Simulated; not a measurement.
# TaN: stress in a strained cell, part 2 of 2

Aim: deform TaN (equal xy, yz and zx engineering shear strains of +2 %) and compute stress, forces and field gradients with LAPW, PAW and all-electron datasets made for the crystal.

DFT PBE; a database cell (COD). «Crystal datasets» are all-electron PAW datasets made for this crystal.

## (5) All-electron PAW on datasets made for the crystal

input.yaml

```yaml
crystal:
  lattice:
    - [5.1960008669, 0.0519600087, 0.0519600087]
    - [-2.5530017459, 4.4738887445, 0.0190186832]
    - [0.02911, 0.02911, 2.911]
  atoms:
    - { symbol: Ta, position: [0.3333333333, 0.6666666667, 0.5] }
    - { symbol: Ta, position: [0.6666666667, 0.3333333333, 0.5] }
    - { symbol: Ta, position: [0.0, 0.0, 0.0] }
    - { symbol: "N", position: [0.39285, 0.0, 0.0] }
    - { symbol: "N", position: [0.60715, 0.60715, 0.0] }
    - { symbol: "N", position: [0.0, 0.39285, 0.0] }
kpoints:
  mp_grid: { grid: [6, 6, 9] }
scf:
  occupations: { method: fermi_dirac, width: 0.01 }
hamiltonian:
  xc: pbe
  pseudopotentials: { kind: all_electron, datasets: crystal }
output:
  forces: true
  stress: true
  eigenvalues: true
  efg: { contact_densities: true }
```

On the command line:

```
> dft run input.yaml --threads 2 --pin off --max-ram 6144MiB --backend cpu --events-out ev --progress --plain --runs-dir out
```

Log:

```text
hamiltonian.pseudopotentials.datasets: crystal makes datasets for this crystal and solves the spheres of its atoms anew in each pass: cutoff 520.0 eV, the density's 2080.0 eV; for an error of 0.50 meV an atom under PBE, 3.0 meV for the cell; an energy difference from a run of another recipe may be off by several times the error for the cell, under r2SCAN by more, where some 0.1 meV an atom stays at smaller errors; N in spheres of 0.826 Å, 5 of its electrons in bands; Ta in spheres of 1.196 Å, 27 of its electrons in bands
band count auto-derived: 64 (N_el = 96.0; filled up to band 48; 58 by the electrons, moments and atoms)
Ta: output.efg is read without spin–orbit coupling, which moves field gradients at and beside such atoms by some per cent and up to a factor of two; PAW files take it under magnetization.noncollinear and magnetization.spin_orbit
Engine: dft
Pseudopotentials: kind: all_electron
Pseudopotential: Ta, paw, valence charge 27, recommended cutoff 520 eV (normal), Koelling and Harmon's equation, gaussian nucleus
Pseudopotential: N, paw, valence charge 5, recommended cutoff 520 eV (normal), Koelling and Harmon's equation, gaussian nucleus
Functional definition: PBE
  parameter kappa = 0.804
  parameter beta = 0.06672455060314922
  exchange = pbe_x(kappa = kappa, mu = beta*pi^2/3)
  correlation = pbe_c(beta = beta)
Crystal: 6 atoms, lattice volume = 68.043 Å³
Basis set: ecut = 520 eV, 1829 PW (Γ), exchange–correlation on 80×80×48 points (8 copies of the dense FFT grid, shifted against one another)
Bands: 64, of which v1, the nominal top of the filled ones, is band 48 counted from 1 (47 counted from 0)
Symmetry: 1 space group operations
Space group: P1 (ITA 1), of the structure as read, at distance tolerance 4.1e-5 Å
k-points: 164 of 324 (time reversal used)
Non-local potential: Ta, projectors of the file, l = 0: 2, l = 1: 2, l = 2: 1, l = 3: 2
Non-local potential: N, projectors of the file, l = 0: 1, l = 1: 1
PAW form: soft (Blöchl's): semilocal exchange-correlation on the pseudo side does not see the compensation charge
PAW one-centre angular grid: Ta, 590 points (default); XC on its mesh's 1777 points in the sphere
PAW one-centre angular grid: N, 110 points (default); XC on its mesh's 1893 points in the sphere
Initial density: superposition of atomic densities (neutral atoms: chi_scale 0, normalization atom)
Initial wavefunctions: pseudopotential atomic-orbital guess
Functional: x = pbe(κ = 0.804, μ = 0.2195149727645171), c = pbe(β = 0.06672455060314922)
iter 1 solved again at ethr=3.89e-2 eV; its pass at ethr=1.00e-1 eV (dr2=3.73e1 eV) is discarded
SCF iter   1: F=—  HF=-1278194.148817 eV  |F-HF|=—  |Δ(HF+E_count)|=         —  Δρ=2.13e-1  dr2=3.64e1  ethr=3.89e-2  ⟨swp⟩=2.0  Hψ=49537  notcnv=0
preconditioner: auto → Kerker (q_TF=auto, 2.889 Å⁻¹)  [metal: Δε(μ)=0.006 eV  Ē_g=23.275 eV  σ=0.010 eV  W_gap=0.14  n_scr=32 (ndim 8)  ℏωp=42.7 eV  f_vac=0.000  D(μ)=1.42/eV (n_scr^D=6)]
SCF iter   2: F=—  HF=-1278185.928829 eV  |F-HF|=—  |Δ(HF+E_count)|=    8.22e0  Δρ=7.27e-2  dr2=4.58e0  ethr=3.79e-2  ⟨swp⟩=3.1  Hψ=22951  notcnv=0
preconditioner: auto → Resta (q_TF=auto, 2.889 Å⁻¹)  ε∞=4.2  [insulator: Δε(μ)=0.135 eV  Ē_g=23.727 eV  σ=0.010 eV  W_gap=0.60  n_scr=32 (ndim 8)  ℏωp=42.7 eV  f_vac=0.000  D(μ)=0.41/eV (n_scr^D=0)  ε∞_Penn≈4.2]
iter 3 solved again at ethr=3.90e-4 eV; its pass at ethr=4.77e-3 eV (dr2=3.74e-1 eV) is discarded
SCF iter   3: F=—  HF=-1278184.623611 eV  |F-HF|=—  |Δ(HF+E_count)|=    1.31e0  Δρ=3.49e-2  dr2=3.76e-1  ethr=3.90e-4  ⟨swp⟩=2.0  Hψ=46184  notcnv=0  defer=1
SCF iter   4: F=—  HF=-1278184.624664 eV  |F-HF|=—  |Δ(HF+E_count)|=   1.05e-3  Δρ=1.41e-2  dr2=5.52e-2  ethr=3.90e-4  ⟨swp⟩=3.0  Hψ=26327  notcnv=0  defer=1
SCF iter   5: F=—  HF=-1278184.619970 eV  |F-HF|=—  |Δ(HF+E_count)|=   4.69e-3  Δρ=3.03e-3  dr2=5.40e-3  ethr=5.75e-5  ⟨swp⟩=3.1  Hψ=28745  notcnv=0  defer=4
SCF iter   6: F=—  HF=-1278184.620620 eV  |F-HF|=—  |Δ(HF+E_count)|=   6.50e-4  Δρ=8.01e-4  dr2=3.88e-4  ethr=5.62e-6  ⟨swp⟩=3.1  Hψ=25358  notcnv=0  defer=2
SCF iter   7: F=—  HF=-1278184.620645 eV  |F-HF|=—  |Δ(HF+E_count)|=   2.48e-5  Δρ=3.54e-4  dr2=1.36e-4  ethr=4.04e-7  ⟨swp⟩=3.0  Hψ=23823  notcnv=0  defer=2
SCF iter   8: F=—  HF=-1278184.620603 eV  |F-HF|=—  |Δ(HF+E_count)|=   4.21e-5  Δρ=1.48e-4  dr2=9.20e-6  ethr=1.41e-7  ⟨swp⟩=3.0  Hψ=23081  notcnv=0  defer=1
SCF iter   9: F=—  HF=-1278184.620581 eV  |F-HF|=—  |Δ(HF+E_count)|=   2.24e-5  Δρ=4.33e-5  dr2=1.31e-6  ethr=9.58e-9  ⟨swp⟩=3.0  Hψ=19616  notcnv=0
SCF iter  10: F=-1278184.620581 eV  HF=-1278184.620581 eV  |F-HF|=2.47e-8  |Δ(HF+E_count)|=   3.12e-8  Δρ=8.65e-6  dr2=5.43e-8  ethr=1.36e-9  ⟨swp⟩=3.0  Hψ=19826  notcnv=0
SCF 1 converged in 10 iterations: F = -1278184.620582 eV  dr2 = 5.43e-8
  Residual-converged pass: ⟨swp⟩=3.4  Hψ=20291  notcnv=0  max |occ|·‖R‖ = 6.7e-6 eV (tolerance 6.7e-6 eV)  dr2=5.46e-8  dr2_onsite=5.08e-8  max |Δocc| = 1.3e-10
SCF converged after 10 iterations
Free energy (F): -1278184.620582 eV
Harris-Foulkes:  -1278184.620582 eV  (|F-HF|=2.47e-8)
Internal energy: -1278184.620182 eV  (E = F + TS)
E sigma→0 (E₀):  -1278184.620382 eV
Entropy (-TS):   -0.000399 eV (-0.067 meV/atom)
Past the cutoff: the bands carry plane waves up to 1.75 times it, of which those up to 1.5 times it add -0.000314 eV an atom, each by itself; the spheres take 0.000164 eV an atom off the energy for waves past 1.75 times it
By the cutoff:   a pressure is off by up to 0.007 GPa (1.2 times the spheres' own share and the shells' term, over an atom's volume, and 0.004 GPa: a bound that held against runs at twice the plane waves)
Past the cutoffs: a stress includes 0.0022 GPa for waves and charges beyond them, in addition to the slope of what the spheres take
In the spheres:  the bands' charges fall short by 1.4e-6 e at most (sound up to 1e-3)
Fermi energy:    24.658224 eV
--- Per-component energies (eV) ---
  The terms above E_closure are by the made datasets' own strengths, without shells solved beside the bands.
--- Forces (eV/Å), atoms counted from 1 ---
  atom   1  Ta    -0.09451070    -0.07349455     0.02937511
  atom   2  Ta     0.09654229    -0.07852488     0.01175436
  atom   3  Ta     0.01048374    -0.26846613    -0.00062980
  atom   4  N      0.01563198     0.09565015     0.05569911
  atom   5  N      0.02449775     0.13561121    -0.10707591
  atom   6  N     -0.05264360     0.18919749     0.01087536
  max |Σ_I F_I| component: 2.67e-5 eV/Å
--- Stress (GPa, compression-positive) ---
        5.620681      -3.777288      -3.807191
       -3.777288       5.605605      -3.829354
       -3.807191      -3.829354       4.865422
  P = ⅓ Tr σ = 5.3639 GPa (53.639 kbar)
--- PAW observables at the nuclei: V_zz in 10²¹ V/m², potentials from the cell's mean, atoms counted from 1 ---
  atom   1  Ta V_zz =   -19.548479   η = 0.3068   by run symmetry: allowed
            electrostatic potential = -14499.184246 V   contact ρ = 8150576.036761 e/Å³
  atom   2  Ta V_zz =   -19.546544   η = 0.3059   by run symmetry: allowed
            electrostatic potential = -14499.184226 V   contact ρ = 8150576.038515 e/Å³
  atom   3  Ta V_zz =   +11.103022   η = 0.2048   by run symmetry: allowed
            electrostatic potential = -14499.772544 V   contact ρ = 8150636.963911 e/Å³
  atom   4  N  V_zz =    -1.414110   η = 0.5463   by run symmetry: allowed
            electrostatic potential = -528.688944 V   contact ρ = 1414.282764 e/Å³
  atom   5  N  V_zz =    -1.258633   η = 0.5274   by run symmetry: allowed
            electrostatic potential = -528.699148 V   contact ρ = 1414.263219 e/Å³
  atom   6  N  V_zz =    -1.556185   η = 0.5745   by run symmetry: allowed
            electrostatic potential = -528.678863 V   contact ρ = 1414.303813 e/Å³
--- Band table (eV; the first three rows and the last of 164) ---
  k-point 0: bands = ["-44.6809", "-44.6358", "-44.0465", "-11.5101", "-11.5009", "-11.1583", "-11.1482", "-10.9784", "-10.8703", "-10.7155", "-10.7120", "-10.0988", "3.5295", "3.5312", "3.5334", "3.5447", "3.5480", "3.5507", "3.5564", "3.5597", "3.5619", "3.5634", "3.5850", "3.5881", "3.5925", "3.6104", "4.0983", "4.1349", "4.1576", "4.1588", "4.1678", "4.1692", "4.2229", "6.3782", "9.0377", "9.0867", "15.3196", "18.0763", "18.1649", "18.2211", "18.9072", "18.9490", "19.5786", "19.7590", "20.4285", "21.3338", "22.7816", "23.7673", "23.7699", "25.2603", "25.3012", "26.5237", "26.5876", "26.6384", "27.1773", "27.8843", "27.9224", "29.8185"]
  k-point 1: bands = ["-44.6756", "-44.6308", "-44.0420", "-11.4930", "-11.4839", "-11.1411", "-11.1295", "-11.0836", "-10.9644", "-10.7138", "-10.7113", "-10.1798", "3.5313", "3.5325", "3.5343", "3.5465", "3.5486", "3.5516", "3.5585", "3.5603", "3.5620", "3.5640", "3.5851", "3.5864", "3.5883", "3.6046", "4.1000", "4.1351", "4.1572", "4.1586", "4.1700", "4.1716", "4.2170", "6.6059", "8.9764", "9.0223", "15.7273", "17.8633", "17.9453", "18.4050", "18.7999", "18.8676", "19.5329", "19.6730", "19.7847", "21.7937", "23.2842", "23.2927", "23.3630", "25.8595", "25.9068", "26.5948", "26.6540", "26.7864", "27.4133", "27.9032", "27.9810", "29.6889"]
  k-point 2: bands = ["-44.6623", "-44.6180", "-44.0305", "-11.4492", "-11.4408", "-11.3435", "-11.1969", "-11.0942", "-11.0796", "-10.7121", "-10.7109", "-10.3803", "3.5279", "3.5302", "3.5385", "3.5516", "3.5519", "3.5536", "3.5590", "3.5628", "3.5666", "3.5728", "3.5736", "3.5854", "3.5886", "3.5909", "4.1035", "4.1355", "4.1557", "4.1572", "4.1767", "4.1784", "4.2031", "7.2117", "8.8141", "8.8518", "16.8120", "17.3594", "17.4366", "17.9828", "18.6208", "18.6348", "19.3523", "19.4205", "19.5228", "22.8023", "22.8261", "23.0910", "24.6509", "26.0971", "26.1894", "26.7356", "26.8134", "27.3300", "28.0306", "28.3319", "28.4731", "29.5213"]
  k-point 163: bands = ["-44.6211", "-44.6099", "-44.0088", "-11.7618", "-11.6833", "-11.3909", "-11.3005", "-11.0611", "-10.9598", "-10.7350", "-10.7057", "-10.6946", "3.5107", "3.5197", "3.5321", "3.5495", "3.5606", "3.5607", "3.5632", "3.5666", "3.5721", "3.5747", "3.5782", "3.5858", "3.5917", "3.5942", "4.1054", "4.1360", "4.1515", "4.1537", "4.1786", "4.1910", "4.1916", "8.2549", "8.5902", "8.9060", "16.1447", "16.6281", "17.1242", "17.3317", "17.7609", "18.4809", "19.2134", "19.8255", "20.5469", "21.5884", "22.7859", "23.7442", "25.1615", "26.0288", "27.7964", "27.8774", "28.1142", "28.3731", "28.8026", "29.2832", "29.9938", "30.2641"]
```

It took 3.4 min on 2 threads of Intel Xeon 6975P-C (Granite Rapids), shared host; peak memory 3.7 GiB.

Result: pressure 5.36 GPa; no gap; largest force 0.269 eV/Å; Vzz Ta1 -19.55 (η = 0.31), Ta2 -19.55 (η = 0.31), Ta3 11.10 (η = 0.20), N4 -1.41 (η = 0.55) (10²¹ V/m²).

## (6) Side by side

Stress (GPa, compression positive):

```
          method    xx    yy    zz     yz     xz     xy
            LAPW  5.62  5.61  4.87  -3.83  -3.81  -3.78
             PAW  5.57  5.56  4.76  -3.85  -3.83  -3.79
crystal datasets  5.62  5.61  4.87  -3.83  -3.81  -3.78
```

Forces (eV/Å):

```csv
atom,LAPW x,LAPW y,LAPW z,PAW x,PAW y,PAW z,crystal datasets x,crystal datasets y,crystal datasets z
Ta1,-0.095,-0.074,0.029,-0.094,-0.074,0.030,-0.095,-0.073,0.029
Ta2,0.097,-0.079,0.012,0.096,-0.079,0.012,0.097,-0.079,0.012
Ta3,0.010,-0.268,-0.001,0.011,-0.272,-0.001,0.010,-0.268,-0.001
N4,0.016,0.096,0.056,0.027,0.097,0.057,0.016,0.096,0.056
N5,0.025,0.136,-0.107,0.019,0.127,-0.109,0.024,0.136,-0.107
N6,-0.053,0.189,0.011,-0.059,0.201,0.011,-0.053,0.189,0.011
```

```
          method  pressure (GPa)  largest force (eV/Å)  Vzz Ta1 (10²¹ V/m²)  Vzz Ta2 (10²¹ V/m²)  Vzz Ta3 (10²¹ V/m²)  SCF cycles, all passes
            LAPW            5.37                 0.268                    –                    –                    –                      11
             PAW            5.30                 0.272               -21.27               -21.27                13.89                       7
crystal datasets            5.36                 0.269               -19.55               -19.55                11.10                      10
```

## (7) Results

What follows sums up all 2 parts.

```
                                 quantity                                           value
                                 pressure  LAPW 5.37, PAW 5.30, crystal datasets 5.36 GPa
largest shear or deviatoric stress (LAPW)                                        3.83 GPa
```

What this shows: The largest part of the stress beyond the pressure is 3.83 GPa in size; the atoms are carried along and not relaxed. No run of the undeformed cell stands beside it, so the pressure holds what the given cell had before the change. PAW: stress within 0.10 GPa of LAPW, forces within 12 meV/Å. Crystal datasets: stress within 0.01 GPa of LAPW, forces within 1 meV/Å. Spin-orbit coupling is left out, though the cell holds Ta; in elements this heavy it can shift bands and gaps by tenths of an eV.
